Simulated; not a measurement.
# SiC: one atom moved over a plane, part 2 of 2

The task, for SiC: map the energy of atom 1 (Si) over a plane.

DFT r2SCAN, scalar-relativistic, plane waves, PAW. The steps go on from the part before.

## (10) At p = -0.300, q = -0.600

The COD entry's cell or inner coordinates are ideal or old and differ from later refinements, so a difference from it is no clean test against experiment.

Input file input.yaml:

```yaml
crystal:
  lattice:
    - [0.0, 2.174, 2.174]
    - [2.174, 0.0, 2.174]
    - [2.174, 2.174, 0.0]
  atoms:
    - { symbol: Si, position: [-0.1379944802, -0.1379944802, 0.0404176475] }
    - { symbol: C, position: [0.75, 0.75, 0.75] }
basis:
  ecutwfc: 500
kpoints:
  mp_grid: { grid: [12, 12, 12] }
hamiltonian:
  xc: r2scan
scf:
  occupations: { method: gaussian, width: 0.05 }
output:
  forces: true
  stress: true
  eigenvalues: true
```

The run is started by

```sh
dft run input.yaml --threads 1 --pin off --max-ram 2560MiB --backend cpu --events-out ev --progress --plain --runs-dir out
```

The program printed, cut to the lines that bear on the results:

```text
Warning: RAYON_NUM_THREADS=1 ignored (pool sized by the plan → 1); use --threads N
[...]
Pseudopotentials: kind: paw
Pseudopotential: Si, paw, valence charge 4, recommended cutoff 500 eV (meta_gga), Si.paw
Pseudopotential: C, paw, valence charge 4, recommended cutoff 500 eV (meta_gga), C.paw
Functional definition: r2SCAN
[...]
Crystal: 2 atoms, lattice volume = 20.550 Å³
Basis set: ecut = 500 eV, 531 PW (Γ), exchange–correlation on 96×96×96 points (64 copies of the dense FFT grid, shifted against one another)
Bands: 8, of which v1, the nominal top of the filled ones, is band 4 counted from 1 (3 counted from 0)
Symmetry: 2 space group operations
Space group: Cm (ITA 8), of the structure as read, at distance tolerance 2.7e-5 Å
k-points: 476 of 1728 (time reversal used)
[...]
SCF iter   1: F=—  HF=-884.294873 eV  |F-HF|=—  |Δ(HF+E_count)|=         —  Δρ=1.79e-2  dr2=7.46e-2  dr2_τ=4.58e-1  ethr=1.77e-3  ⟨swp⟩=6.2  Hψ=33290  notcnv=0
[...]
SCF iter   6: F=-884.298807 eV  HF=-884.298807 eV  |F-HF|=1.38e-9  |Δ(HF+E_count)|=   2.37e-7  Δρ=1.28e-5  dr2=2.51e-8  dr2_τ=7.71e-10  ethr=1.25e-9  ⟨swp⟩=5.9  Hψ=20054  notcnv=0
[...]
SCF converged after 6 iterations
Free energy (F): -884.298807 eV
[...]
E sigma→0 (E₀):  -884.298766 eV
Entropy (-TS):   -0.000083 eV (-0.042 meV/atom)
Fermi energy:    9.957387 eV
[...]
--- Forces (eV/Å), atoms counted from 1 ---
  atom   1  Si    21.91270783    21.91270783    14.08418253
  atom   2  C    -21.91284432   -21.91284432   -14.08429720
[...]
--- Stress (GPa, compression-positive) ---
      127.318514     117.165362      68.683151
      117.165362     127.318514      68.683151
       68.683033      68.683033      29.674414
  P = ⅓ Tr σ = 94.7705 GPa (947.705 kbar)
--- Band table (eV; the first three rows and the last of 476) ---
  k-point 0: bands = ["-6.9962", "6.3931", "9.6152", "9.9357", "14.6273", "17.4309", "17.9938", "19.5307"]
[...]
```

It took 17 s on 1 thread of Arm Neoverse V1, shared host; peak memory 0.48 GiB.

## (11) Point p = -0.300, q = 0.000

Changes to input.yaml since step 10:

```diff
@@ -6,3 +6,3 @@
   atoms:
-    - { symbol: Si, position: [-0.1379944802, -0.1379944802, 0.0404176475] }
+    - { symbol: Si, position: [0.0, 0.0, -0.0975768327] }
     - { symbol: C, position: [0.75, 0.75, 0.75] }
```

The run is started by

```sh
dft run input.yaml --threads 1 --pin off --max-ram 2560MiB --backend cpu --events-out ev --progress --plain --runs-dir out
```

The program printed, cut to the lines that bear on the results:

```text
Warning: RAYON_NUM_THREADS=1 ignored (pool sized by the plan → 1); use --threads N
[...]
[... 4 set-up lines as earlier in the session ...]
[...]
Crystal: 2 atoms, lattice volume = 20.550 Å³
Basis set: ecut = 500 eV, 531 PW (Γ), exchange–correlation on 96×96×96 points (64 copies of the dense FFT grid, shifted against one another)
Bands: 8, of which v1, the nominal top of the filled ones, is band 4 counted from 1 (3 counted from 0)
[... 2 set-up lines as earlier in the session ...]
k-points: 476 of 1728 (time reversal used)
[...]
SCF iter   1: F=—  HF=-890.364538 eV  |F-HF|=—  |Δ(HF+E_count)|=         —  Δρ=6.70e-3  dr2=8.11e-3  dr2_τ=2.24e-1  ethr=1.77e-3  ⟨swp⟩=6.0  Hψ=32300  notcnv=0
[...]
SCF iter   6: F=-890.404116 eV  HF=-890.404116 eV  |F-HF|=2.44e-9  |Δ(HF+E_count)|=   3.87e-8  Δρ=1.06e-5  dr2=2.21e-8  dr2_τ=2.62e-10  ethr=1.25e-9  ⟨swp⟩=5.0  Hψ=19167  notcnv=0
[...]
SCF converged after 6 iterations
Free energy (F): -890.404116 eV
[...]
E sigma→0 (E₀):  -890.404116 eV
Fermi energy:    10.706681 eV
[...]
--- Forces (eV/Å), atoms counted from 1 ---
  atom   1  Si     4.52066230     4.52066230     3.32000301
  atom   2  C     -4.52069366    -4.52069366    -3.32002682
[...]
--- Stress (GPa, compression-positive) ---
        9.464439      13.174578      16.375433
       13.174578       9.464439      16.375433
       16.375439      16.375439      20.411776
  P = ⅓ Tr σ = 13.1136 GPa (131.136 kbar)
--- Band table (eV; the first three rows and the last of 476) ---
  k-point 0: bands = ["-6.8515", "7.8898", "9.4628", "10.5529", "15.9028", "17.1030", "17.3194", "18.1970"]
[...]
```

Run time: 17 s. Hardware: 1 thread of Arm Neoverse V1, shared host; peak memory 0.48 GiB.

## (12) p = -0.300, q = 0.600

Changes to input.yaml since step 11:

```diff
@@ -6,3 +6,3 @@
   atoms:
-    - { symbol: Si, position: [0.0, 0.0, -0.0975768327] }
+    - { symbol: Si, position: [0.1379944802, 0.1379944802, -0.235571313] }
     - { symbol: C, position: [0.75, 0.75, 0.75] }
```

The run is started by

```sh
dft run input.yaml --threads 1 --pin off --max-ram 2560MiB --backend cpu --events-out ev --progress --plain --runs-dir out
```

The program printed, cut to the lines that bear on the results:

```text
[...]
SCF converged after 6 iterations
Free energy (F): -888.800696 eV
[...]
E sigma→0 (E₀):  -888.800548 eV
Entropy (-TS):   -0.000296 eV (-0.148 meV/atom)
Fermi energy:    10.866960 eV
[...]
--- Forces (eV/Å), atoms counted from 1 ---
  atom   1  Si    -1.25427922    -1.25427922    -5.97148933
  atom   2  C      1.25427971     1.25427971     5.97153037
[...]
--- Stress (GPa, compression-positive) ---
       49.375428     -31.088704      -5.372221
      -31.088704      49.375428      -5.372221
       -5.372216      -5.372216      -2.716688
  P = ⅓ Tr σ = 32.0114 GPa (320.114 kbar)
--- Band table (eV; the first three rows and the last of 476) ---
  k-point 0: bands = ["-6.9181", "6.6963", "9.6633", "11.0193", "14.6482", "17.2467", "18.7138", "19.2288"]
[...]
```

It took 17 s on 1 thread of Arm Neoverse V1, shared host; peak memory 0.48 GiB.

## (13) At p = 0.000, q = -0.300

Changes to input.yaml since step 12:

```diff
@@ -6,3 +6,3 @@
   atoms:
-    - { symbol: Si, position: [0.1379944802, 0.1379944802, -0.235571313] }
+    - { symbol: Si, position: [-0.0689972401, -0.0689972401, 0.0689972401] }
     - { symbol: C, position: [0.75, 0.75, 0.75] }
```

The run is started by

```sh
dft run input.yaml --threads 1 --pin off --max-ram 2560MiB --backend cpu --events-out ev --progress --plain --runs-dir out
```

The program printed, cut to the lines that bear on the results:

```text
Warning: RAYON_NUM_THREADS=1 ignored (pool sized by the plan → 1); use --threads N
[...]
[... 4 set-up lines as earlier in the session ...]
[...]
Crystal: 2 atoms, lattice volume = 20.550 Å³
Basis set: ecut = 500 eV, 531 PW (Γ), exchange–correlation on 96×96×96 points (64 copies of the dense FFT grid, shifted against one another)
Bands: 8, of which v1, the nominal top of the filled ones, is band 4 counted from 1 (3 counted from 0)
[... 2 set-up lines as earlier in the session ...]
k-points: 280 of 1728 (time reversal used)
[...]
SCF iter   1: F=—  HF=-890.444533 eV  |F-HF|=—  |Δ(HF+E_count)|=         —  Δρ=6.69e-3  dr2=8.13e-3  dr2_τ=2.22e-1  ethr=1.77e-3  ⟨swp⟩=6.0  Hψ=19031  notcnv=0
[...]
SCF iter   6: F=-890.484673 eV  HF=-890.484673 eV  |F-HF|=7.39e-10  |Δ(HF+E_count)|=   4.77e-8  Δρ=9.51e-6  dr2=1.72e-8  dr2_τ=2.09e-10  ethr=1.25e-9  ⟨swp⟩=5.0  Hψ=11176  notcnv=0
[...]
SCF converged after 6 iterations
Free energy (F): -890.484673 eV
[...]
E sigma→0 (E₀):  -890.484673 eV
Fermi energy:    10.706491 eV
[...]
--- Forces (eV/Å), atoms counted from 1 ---
  atom   1  Si    -0.00000000    -0.00000000     5.33032787
  atom   2  C      0.00000000    -0.00000000    -5.33035374
[...]
--- Stress (GPa, compression-positive) ---
       17.551639      20.267643       0.000000
       20.267643      17.551639       0.000000
        0.000000       0.000000       0.912109
  P = ⅓ Tr σ = 12.0051 GPa (120.051 kbar)
--- Band table (eV; the first three rows and the last of 280) ---
  k-point 0: bands = ["-6.8502", "7.7850", "9.6324", "10.5208", "15.8721", "17.1672", "17.3512", "18.1130"]
[...]
```

It took 11 s on 1 thread of Arm Neoverse V1, shared host; peak memory 0.42 GiB.

## (14) At p = -0.300, q = -0.300

Changes to input.yaml since step 13:

```diff
@@ -6,3 +6,3 @@
   atoms:
-    - { symbol: Si, position: [-0.0689972401, -0.0689972401, 0.0689972401] }
+    - { symbol: Si, position: [-0.0689972401, -0.0689972401, -0.0285795926] }
     - { symbol: C, position: [0.75, 0.75, 0.75] }
```

The run is started by

```sh
dft run input.yaml --threads 1 --pin off --max-ram 2560MiB --backend cpu --events-out ev --progress --plain --runs-dir out
```

The program printed, cut to the lines that bear on the results:

```text
Warning: RAYON_NUM_THREADS=1 ignored (pool sized by the plan → 1); use --threads N
[...]
[... 4 set-up lines as earlier in the session ...]
[...]
Crystal: 2 atoms, lattice volume = 20.550 Å³
Basis set: ecut = 500 eV, 531 PW (Γ), exchange–correlation on 96×96×96 points (64 copies of the dense FFT grid, shifted against one another)
Bands: 8, of which v1, the nominal top of the filled ones, is band 4 counted from 1 (3 counted from 0)
[... 2 set-up lines as earlier in the session ...]
k-points: 476 of 1728 (time reversal used)
[...]
SCF iter   1: F=—  HF=-888.212110 eV  |F-HF|=—  |Δ(HF+E_count)|=         —  Δρ=9.07e-3  dr2=1.79e-2  dr2_τ=3.00e-1  ethr=1.77e-3  ⟨swp⟩=6.1  Hψ=32678  notcnv=0
[...]
SCF iter   6: F=-888.237883 eV  HF=-888.237883 eV  |F-HF|=2.33e-9  |Δ(HF+E_count)|=   4.79e-9  Δρ=1.07e-5  dr2=2.33e-8  dr2_τ=3.54e-10  ethr=1.25e-9  ⟨swp⟩=5.8  Hψ=19823  notcnv=0
[...]
SCF converged after 6 iterations
Free energy (F): -888.237883 eV
[...]
E sigma→0 (E₀):  -888.237883 eV
Fermi energy:    10.334958 eV
[...]
--- Forces (eV/Å), atoms counted from 1 ---
  atom   1  Si    11.25612366    11.25612366    10.89923751
  atom   2  C    -11.25617595   -11.25617595   -10.89929589
[...]
--- Stress (GPa, compression-positive) ---
       46.752182      51.413544      47.120201
       51.413544      46.752182      47.120201
       47.120161      47.120161      33.722389
  P = ⅓ Tr σ = 42.4089 GPa (424.089 kbar)
--- Band table (eV; the first three rows and the last of 476) ---
  k-point 0: bands = ["-6.9525", "7.0638", "9.8600", "10.1209", "15.6627", "16.9138", "17.0537", "18.9588"]
[...]
```

Wall time 18 s (1 thread of Arm Neoverse V1, shared host); peak memory 0.48 GiB.

## (15) Point p = -0.300, q = 0.300

Changes to input.yaml since step 14:

```diff
@@ -6,3 +6,3 @@
   atoms:
-    - { symbol: Si, position: [-0.0689972401, -0.0689972401, -0.0285795926] }
+    - { symbol: Si, position: [0.0689972401, 0.0689972401, -0.1665740728] }
     - { symbol: C, position: [0.75, 0.75, 0.75] }
```

The run is started by

```sh
dft run input.yaml --threads 1 --pin off --max-ram 2560MiB --backend cpu --events-out ev --progress --plain --runs-dir out
```

The program printed, cut to the lines that bear on the results:

```text
Warning: RAYON_NUM_THREADS=1 ignored (pool sized by the plan → 1); use --threads N
[...]
[... 4 set-up lines as earlier in the session ...]
[...]
Crystal: 2 atoms, lattice volume = 20.550 Å³
Basis set: ecut = 500 eV, 531 PW (Γ), exchange–correlation on 96×96×96 points (64 copies of the dense FFT grid, shifted against one another)
Bands: 8, of which v1, the nominal top of the filled ones, is band 4 counted from 1 (3 counted from 0)
[... 2 set-up lines as earlier in the session ...]
k-points: 476 of 1728 (time reversal used)
[...]
SCF iter   1: F=—  HF=-890.285887 eV  |F-HF|=—  |Δ(HF+E_count)|=         —  Δρ=7.32e-3  dr2=1.05e-2  dr2_τ=2.21e-1  ethr=1.77e-3  ⟨swp⟩=6.1  Hψ=32541  notcnv=0
[...]
SCF iter   6: F=-890.326324 eV  HF=-890.326324 eV  |F-HF|=3.65e-9  |Δ(HF+E_count)|=   4.33e-8  Δρ=6.01e-6  dr2=4.95e-9  dr2_τ=1.27e-10  ethr=1.25e-9  ⟨swp⟩=5.1  Hψ=19282  notcnv=0
[...]
SCF converged after 6 iterations
Free energy (F): -890.326324 eV
[...]
E sigma→0 (E₀):  -890.326273 eV
Entropy (-TS):   -0.000102 eV (-0.051 meV/atom)
Fermi energy:    10.988078 eV
[...]
--- Forces (eV/Å), atoms counted from 1 ---
  atom   1  Si     0.86283385     0.86283385    -3.36564580
  atom   2  C     -0.86283804    -0.86283804     3.36565475
[...]
--- Stress (GPa, compression-positive) ---
       15.862939      -8.647116      -0.702806
       -8.647116      15.862939      -0.702806
       -0.702798      -0.702798       6.752990
  P = ⅓ Tr σ = 12.8263 GPa (128.263 kbar)
--- Band table (eV; the first three rows and the last of 476) ---
  k-point 0: bands = ["-6.8414", "8.0543", "8.7573", "11.0464", "15.5210", "17.4540", "17.9139", "18.1048"]
[...]
```

It took 17 s on 1 thread of Arm Neoverse V1, shared host; peak memory 0.48 GiB.

## (16) The scan collected

Energy above the undisturbed cell in eV/cell; points alike by symmetry are filled in, and a dash was not computed:

```
 p \ q  -0.600  -0.300  0.000  0.300  0.600
-0.600  25.033  11.568  4.052  1.711  2.021
-0.300   7.035   3.096  0.929  1.007  2.533
 0.000   2.841   0.849  0.000  0.849  2.841
 0.300   7.035   3.096  0.929  1.007  2.533
 0.600  25.033  11.568  4.052  1.711  2.021
```

Pressure in GPa:

| p \ q | -0.600 | -0.300 | 0.000 | 0.300 | 0.600 |
| --- | --- | --- | --- | --- | --- |
| -0.600 | 276.2 | 147.0 | 54.6 | 18.4 | 17.5 |
| -0.300 | 94.8 | 42.4 | 13.1 | 12.8 | 32.0 |
| 0.000 | 38.4 | 12.0 | 1.3 | 12.0 | 38.4 |
| 0.300 | 94.8 | 42.4 | 13.1 | 12.8 | 32.0 |
| 0.600 | 276.2 | 147.0 | 54.6 | 18.4 | 17.5 |

Gap on the mesh in eV:

```csv
p \ q,-0.600,-0.300,0.000,0.300,0.600
-0.600,0.89,0.61,0.00,0.00,0.00
-0.300,0.00,0.43,0.31,0.00,0.00
0.000,0.00,0.37,1.71,0.37,0.00
0.300,0.00,0.43,0.31,0.00,0.00
0.600,0.89,0.61,0.00,0.00,0.00
```

Where the gap reads zero, the mesh chosen for the insulator is on the coarse side.

## (17) Summary of results

This closing draws on all 2 parts.

```
                         quantity                                        value
                    highest point  25.033 eV/cell at (p, q) = (-0.600, -0.600)
lowest point away from the origin             0.849 eV/cell at (0.000, -0.300)
```

In words: The undisturbed cell is the lowest computed point. The gap on the mesh runs from 0.00 to 1.71 eV over the map. Where forces pass 15 eV/Å atoms stand far too close, the PAW spheres overlap strongly and those numbers are rough.
